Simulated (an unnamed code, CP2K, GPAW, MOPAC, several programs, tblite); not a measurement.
# Li2PbGeS4 (I-42m) from semi-empirical methods to plane-wave DFT

An 8-atom cell of Li2PbGeS4 (I-42m) from a materials database, relaxed with r2SCAN in the unnamed code, was computed with several methods. The symmetry is I-42m (No. 121, tetragonal); conventional cell a = 6.519 Å, c = 7.883 Å, 20.94 Å³ an atom. Li is surrounded by 4 S at 2.46 Å; Ge is surrounded by 4 S at 2.22 Å; Pb is surrounded by 8 S at 3.07–3.23 Å; S is surrounded by 1 Ge at 2.22 Å and 2 Li at 2.46 Å and 2 Pb at 3.07–3.23 Å. Calculated for a static, non-magnetic cell.

```
Li Ge Pb S
1.0
    -3.25930    3.25930    3.94174
     3.25930   -3.25930    3.94174
     3.25930    3.25930   -3.94174
Li Ge Pb S
2 1 1 4
Direct
  0.75000 0.25000 0.50000
  0.25000 0.75000 0.50000
  0.50000 0.50000 0.00000
  0.00000 0.00000 0.00000
  0.46390 0.85805 0.00000
  0.14195 0.14195 0.60586
  0.53610 0.53610 0.39414
  0.85805 0.46390 0.00000
```

Gaps and times are for a single point on this cell; volume and bulk modulus come from each method's own relaxation or energy curve at fixed shape, which is too stiff where a cell has free coordinates or axes. Times are rough, from shared hosts (Arm Neoverse V2), and each method has its own mesh and cell size. A double dagger marks a value from a curve with shape and coordinates held. PM6 (MOPAC), PM7 (MOPAC), GFN1-xTB (tblite), GFN2-xTB (tblite) treat a cluster of cells at its zone centre, which samples few k points: where these miss a band edge, the gap comes out too large for that reason alone. Gaps from k meshes are read at a limited set of points (mesh, symmetry points, PBE's band edges), so each method's own least gap may be somewhat smaller. xTB and the PM methods were fitted mostly to molecules, and can miss a solid's gap by electronvolts. Minimal bases can be far off for gaps. GLLB-SC's gap includes the derivative discontinuity. d marks a direct gap, i an indirect one (no mark: not told apart), a dash a value that wasn't computed or didn't pass its checks.

| method | kind | gap (eV) | own volume (Å³/atom) | bulk modulus (GPa) | atoms computed | processor time |
| --- | --- | --- | --- | --- | --- | --- |
| light PBE (260 eV, its own mesh) | light plane-wave | 2.24 i | – | – | 8 | 3.1 s |
| GFN1-xTB (tblite) | tight binding | 2.89 | 19.48‡ | – | 64 | – |
| GFN2-xTB (tblite) | tight binding | 2.51 | – | – | 64 | – |
| PM7 (MOPAC) | semi-empirical | 6.33 | – | – | 64 | – |
| PM6 (MOPAC) | semi-empirical | 5.48 | – | – | 64 | – |
| PBE/SZV (CP2K) | small basis | 1.36 i | 20.99‡ | – | 8 | – |
| PBE | semilocal | 2.25 i | 21.36 | – | 8 | 20 s |
| PBE/DZVP (CP2K) | small basis | 2.19 i | 21.48‡ | – | 8 | – |
| r2SCAN | semilocal | 2.63 i | 20.94 | – | 8 | 43 s |
| GLLB-SC (GPAW) | model potential | 3.89 | – | – | 8 | – |

Against r2SCAN (2.63 eV) the nearest gap at the points sampled is that of GFN2-xTB (tblite) (-0.12 eV) and the farthest that of PM7 (MOPAC) (+3.70 eV). r2SCAN is only a yardstick of convenience: semilocal gaps usually lie below measured ones, which GLLB-SC and hybrids aim to mend.

Volumes against r2SCAN's: PBE +2.0 %.

Spin-orbit coupling is left out; in compounds of Pb, Bi, Tl or Hg it can lower a gap by up to about 1 eV, split its edges or invert the bands.
